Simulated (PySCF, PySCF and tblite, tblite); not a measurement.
# C7H14: conformers and averaged spectra, part 2 of 2

PySCF and tblite. Atoms count from 0. Earlier steps stand in the parts before.

### 8 Shieldings, conformer 3: mPW1PW91/pcSseg-1 in chloroform

What the job is given:

```
{"job": {"xc": "mPW1PW91", "basis": "pcSseg-1", "solvent": "chloroform", "kind": "nmr", "pop": false}, "charge": 0, "multiplicity": 1}
C      2.366134     0.290050    -0.603556
C      1.673067    -0.358891     0.589808
C      0.143391    -0.301856     0.579733
C     -0.474290     1.085112     0.400809
C     -1.951057     0.773689     0.163912
C     -1.957301    -0.542519    -0.635128
C     -0.530216    -1.107674    -0.536218
H      3.440886     0.138570    -0.528961
H      2.179752     1.360424    -0.629648
H      2.030737    -0.144872    -1.541403
H      2.028232     0.127213     1.502134
H      1.971102    -1.409394     0.642742
H     -0.201370    -0.701079     1.541327
H     -0.315766     1.731307     1.263487
H     -0.054935     1.569606    -0.480737
H     -2.454574     0.633235     1.121606
H     -2.460849     1.577267    -0.366323
H     -2.684814    -1.239812    -0.220053
H     -2.230348    -0.366523    -1.675394
H     -0.524953    -2.176442    -0.324819
H     -0.001927    -0.950042    -1.476193
```

Standard output:

```text
coarse grid: 16288 points
cycle   1  E = -274.9839735931  dE =  6.551e-01  |g| = 4.438e-01  |ddm| = 3.883e+00
cycle   2  E = -274.9710138398  dE =  1.296e-02  |g| = 5.120e-01  |ddm| = 8.679e-01
cycle   3  E = -275.0395981326  dE = -6.858e-02  |g| = 3.760e-02  |ddm| = 4.846e-01
cycle   4  E = -275.0398420843  dE = -2.440e-04  |g| = 1.614e-02  |ddm| = 4.696e-02
cycle   5  E = -275.0398975645  dE = -5.548e-05  |g| = 5.406e-03  |ddm| = 1.712e-02
cycle   6  E = -275.0399046199  dE = -7.055e-06  |g| = 2.863e-04  |ddm| = 4.526e-03
final grid: 153664 points
cycle   7  E = -275.0866664779  dE = -6.669e-05  |g| = 7.118e-03  |ddm| = 3.930e-02
cycle   8  E = -275.0866614249  dE =  5.053e-06  |g| = 8.516e-03  |ddm| = 1.399e-02
cycle   9  E = -275.0866799710  dE = -1.855e-05  |g| = 3.733e-04  |ddm| = 7.510e-03
cycle  10  E = -275.0866799932  dE = -2.216e-08  |g| = 2.139e-04  |ddm| = 5.247e-04
cycle  11  E = -275.0866800039  dE = -1.072e-08  |g| = 3.787e-05  |ddm| = 1.954e-04
cycle  12  E = -275.0866800043  dE = -3.416e-10  |g| = 2.407e-06  |ddm| = 4.108e-05
converged SCF energy = -275.0866800043

GIAO shielding tensors (ppm)
atom      isotropic    diamagn.    paramagn.     s11        s22        s33       span
  0 C      178.170     247.495     -69.325    172.111    175.944    186.456     14.345
  1 C      160.474     244.989     -84.514    150.038    160.021    171.364     21.327
  2 C      141.953     248.626    -106.673    120.476    146.882    158.502     38.026
  3 C      153.783     248.450     -94.667    128.650    161.652    171.048     42.398
  4 C      157.833     248.115     -90.282    129.833    168.482    175.185     45.351
  5 C      160.975     247.979     -87.005    130.289    174.789    177.846     47.556
  6 C      156.278     248.498     -92.220    124.888    168.455    175.490     50.603
  7 H       30.857      27.773       3.084     26.053     27.851     38.669     12.616
  8 H       30.884      30.610       0.274     25.608     30.479     36.565     10.958
  9 H       30.837      30.823       0.014     25.452     30.876     36.182     10.729
 10 H       30.069      30.686      -0.617     24.770     28.841     36.597     11.827
 11 H       30.158      30.743      -0.585     24.856     29.018     36.600     11.745
 12 H       29.906      33.751      -3.845     25.813     28.822     35.083      9.270
 13 H       30.423      31.809      -1.386     25.452     28.388     37.428     11.976
 14 H       30.479      32.845      -2.366     25.132     30.804     35.502     10.370
 15 H       30.120      30.549      -0.429     25.056     27.950     37.354     12.297
 16 H       29.980      29.699       0.281     25.170     27.471     37.298     12.128
 17 H       29.984      29.776       0.208     24.716     27.857     37.380     12.664
 18 H       30.059      29.938       0.122     24.945     27.994     37.239     12.294
 19 H       30.314      31.621      -1.307     25.234     28.431     37.277     12.043
 20 H       30.270      32.603      -2.333     24.720     30.614     35.476     10.757
```

It took 23 s on 1 thread of Arm Neoverse V2, shared host; peak memory 0.99 GiB.

In short: HOMO -8.50 eV, LUMO 1.51 eV; dipole 0.11 D.

### 9 Single-point energy, conformer 3: PBE0/def2-SVP in chloroform

The job, as its differences from that of step 8:

```diff
@@ -1,2 +1,2 @@
-{"job": {"xc": "mPW1PW91", "basis": "pcSseg-1", "solvent": "chloroform", "kind": "nmr", "pop": false}, "charge": 0, "multiplicity": 1}
+{"job": {"xc": "PBE0", "basis": "def2-SVP", "solvent": "chloroform", "kind": "sp"}, "charge": 0, "multiplicity": 1}
 C      2.366134     0.290050    -0.603556
```

Standard output:

```text
coarse grid: 16288 points
cycle   1  E = -274.5544208466  dE =  6.042e-01  |g| = 4.098e-01  |ddm| = 4.466e+00
cycle   2  E = -274.5460768610  dE =  8.344e-03  |g| = 4.658e-01  |ddm| = 1.034e+00
cycle   3  E = -274.6040424589  dE = -5.797e-02  |g| = 3.226e-02  |ddm| = 5.451e-01
cycle   4  E = -274.6042271469  dE = -1.847e-04  |g| = 1.519e-02  |ddm| = 5.376e-02
cycle   5  E = -274.6042786495  dE = -5.150e-05  |g| = 4.746e-03  |ddm| = 2.094e-02
cycle   6  E = -274.6042842849  dE = -5.635e-06  |g| = 2.581e-04  |ddm| = 5.527e-03
final grid: 153664 points
cycle   7  E = -274.6479928968  dE = -5.498e-05  |g| = 9.328e-03  |ddm| = 5.325e-02
cycle   8  E = -274.6479847664  dE =  8.130e-06  |g| = 1.097e-02  |ddm| = 2.193e-02
cycle   9  E = -274.6480164166  dE = -3.165e-05  |g| = 4.865e-04  |ddm| = 1.208e-02
cycle  10  E = -274.6480164649  dE = -4.837e-08  |g| = 1.954e-04  |ddm| = 7.975e-04
cycle  11  E = -274.6480164741  dE = -9.213e-09  |g| = 3.856e-05  |ddm| = 2.302e-04
cycle  12  E = -274.6480164745  dE = -3.740e-10  |g| = 3.178e-06  |ddm| = 6.373e-05
converged SCF energy = -274.6480164745
```

Run time: 9.8 s. Hardware: 1 thread of Arm Neoverse V2, shared host; peak memory 0.77 GiB.

In short: HOMO -8.41 eV, LUMO 1.79 eV; dipole 0.10 D.

### 10 Averages: properties at mPW1PW91/pcSseg-1 in chloroform

What the job is given:

```
{"job": {"study": "conf", "smiles": "CCC1CCCC1", "search": {"seed": 6669, "n_embed": 90, "ff_keep": 18, "window": 3.0, "nmax": 10, "temps": [250, 273.15, 298.15, 323.15, 373.15], "t_ref": 298.15, "order": 0.001}, "level": {"nmr": {"xc": "mPW1PW91", "basis": "pcSseg-1", "solvent": "chloroform"}, "sp": {"xc": "PBE0", "basis": "def2-SVP", "solvent": "chloroform"}}, "kind": "conf"}, "charge": 0, "multiplicity": 1}
C      2.583361     0.537779    -0.435736
C      1.652467    -0.474631     0.221845
C      0.264168     0.094077     0.499760
C     -0.548492     0.417834    -0.757276
C     -2.013195     0.446158    -0.293884
C     -2.045950    -0.277533     1.065441
C     -0.653486    -0.885577     1.233398
H      3.572799     0.108311    -0.577274
H      2.681290     1.425165     0.186114
H      2.199998     0.839623    -1.407107
H      2.091971    -0.802688     1.167272
H      1.559712    -1.353474    -0.421082
H      0.366358     1.001945     1.103800
H     -0.250656     1.360084    -1.214101
H     -0.400757    -0.376488    -1.491356
H     -2.363525     1.472708    -0.185898
H     -2.659673    -0.044945    -1.020624
H     -2.233572     0.438460     1.866721
H     -2.827649    -1.035048     1.107288
H     -0.379662    -1.015034     2.279913
H     -0.604428    -1.859786     0.743033
```

Standard output:

```text
conformer  sym    E(xTB)   E(DFT)   G(298.15 K)  weight  dipole/D
    1     C1      0.000    0.000    0.000   0.7898    0.061
    2     C1      0.659    0.861    1.297   0.0885    0.024
    3     C1      1.498    0.996    1.108   0.1217    0.105

mean shielding (ppm) by class
class atoms           250 K   273.15 K   298.15 K   323.15 K   373.15 K
  0 C  0            170.959    171.082    171.205    171.317    171.513
  1 C  1            154.442    154.573    154.705    154.825    155.035
  2 C  2            139.287    139.344    139.402    139.454    139.546
  3 C  3,6          150.305    150.405    150.504    150.596    150.755
  4 C  4,5          159.777    159.796    159.815    159.832    159.862
  5 H  7,8,9         30.737     30.739     30.742     30.744     30.748
  6 H  10,11         30.402       30.4     30.398     30.396     30.393
  7 H  12            30.298     30.289     30.279     30.271     30.256
  8 H  13,19         29.974     29.983     29.992       30.0     30.014
  9 H  14,20          30.71     30.699     30.687     30.676     30.657
 10 H  15,17         30.057     30.056     30.056     30.056     30.055
 11 H  16,18         29.998     29.999       30.0     30.001     30.003
```

The search (ETKDG and KDG, MMFF94s, GFN2-xTB) embedded 90 structures, kept 3 distinct ones after the force field and 3 after xTB; 3 were carried on (window 3.0 kcal/mol at the search's own energies). Energies: PBE0/def2-SVP in chloroform with D3(BJ).

The conformers at 298 K:

```
no.  group  mirror pair  ΔE xTB  ΔE DFT    ΔG  weight (%)  μ (D)  C0–C1–C2–C3 (°)     A, B, C (GHz)
  1     C1          yes    0.00    0.00  0.00        79.0   0.06               67  5.48, 1.67, 1.39
  2     C1          yes    0.66    0.86  1.30         8.9   0.02               76  4.57, 1.87, 1.64
  3     C1          yes    1.50    1.00  1.11        12.2   0.10              -53  4.92, 1.77, 1.57
```

Energies in kcal/mol. ΔG holds xTB vibrations and rotation, symmetry numbers and mirror pairs.

Weights (%) by temperature:

```
no.  250 K  273 K  298 K  323 K  373 K
  1   83.8   81.4   79.0   76.8   72.9
  3    9.3   10.7   12.2   13.5   15.8
  2    6.9    7.9    8.9    9.8   11.3
```

How the weights hang on the way they are made:

```
                                  scheme    1   3   2  mean μ (D)
                         DFT free energy   79  12   9        0.06
            DFT energy, symmetry counted   70  13  16        0.06
                        DFT energy alone   70  13  16        0.06
            xTB energy, symmetry counted   71   6  23        0.06
                         xTB free energy   82   5  13        0.06
                   lowest conformer only  100   0   0        0.06
                           equal weights   33  33  33        0.06
conformers found from three starts alone   90   0  10        0.06
```

Shifts against references run at the same level (13C TMS 186.7, 1H TMS 31.75 ppm of shielding), by class of atoms, at 298 K:

```
     atoms                       environment  no. 1  no. 3  no. 2  average  measured
        C2                  sp3 CH in a ring   47.8   44.8   46.4     47.3      42.3
    C3, C6                 sp3 CH2 in a ring   37.1   31.7   34.8     36.2      32.6
        C1                           sp3 CH2   33.2   26.2   29.8     32.0         –
    C4, C5                 sp3 CH2 in a ring   27.1   27.3   24.8     26.9      25.4
        C0                     methyl carbon   16.6    8.6   15.7     15.5         –
  H13, H19  hydrogen on an sp3 CH2 in a ring   1.83   1.38   1.59     1.75         –
  H16, H18  hydrogen on an sp3 CH2 in a ring   1.76   1.73   1.69     1.75         –
  H15, H17  hydrogen on an sp3 CH2 in a ring   1.69   1.70   1.71     1.69         –
       H12   hydrogen on an sp3 CH in a ring   1.39   1.84   1.67     1.47         –
  H10, H11            hydrogen on an sp3 CH2   1.33   1.63   1.09     1.35         –
  H14, H20  hydrogen on an sp3 CH2 in a ring   0.96   1.37   1.56     1.06         –
H7, H8, H9       hydrogen on a methyl carbon   1.03   0.89   0.98     1.00         –
```

Measured: solution, not stated per compound (mostly CDCl3 or CCl4); Pretsch, Buehlmann, Badertscher, Structure Determination of Organic Compounds, 4th ed. (2009).

Effective distances for nuclear Overhauser effects, ⟨r⁻⁶⟩^(−1/6) over all pairs of two classes (Å): H15···H16 1.96; H13···H14 1.98; H12···H13 2.43; H7···H10 2.60; H14···H16 2.61; H10···H12 2.64; H13···H15 2.64; H10···H14 2.73.

### 11 Summary of results

This closing draws on all 2 parts.

| quantity | value |
| --- | --- |
| conformers | 3; the first in weight is no. 1 (C1), 79 % at 298 K |
| root-mean-square dipole | 0.07 D |
| averaged 13C shifts (mPW1PW91/pcSseg-1 in chloroform) | 47.3, 36.2, 32.0, 26.9, 15.5 ppm |
| averaged 1H shifts (mPW1PW91/pcSseg-1 in chloroform) | 1.75, 1.75, 1.69, 1.47, 1.35, 1.06, 1.00 ppm |

What this shows: Conformer 1 leads with 79 % at 298 K, and its share goes from 84 % at 250 K to 73 % at 373 K. Among conformers over 5 %, C0 differs by 8.0 ppm, while the average moves by 0.6 ppm from 250 to 373 K. Against 3 measured 13C shifts the average misses by 3.4 ppm, the leading conformer alone by 3.9 ppm. Vibration is missing from the shifts, so part of that gap is not the functional's.
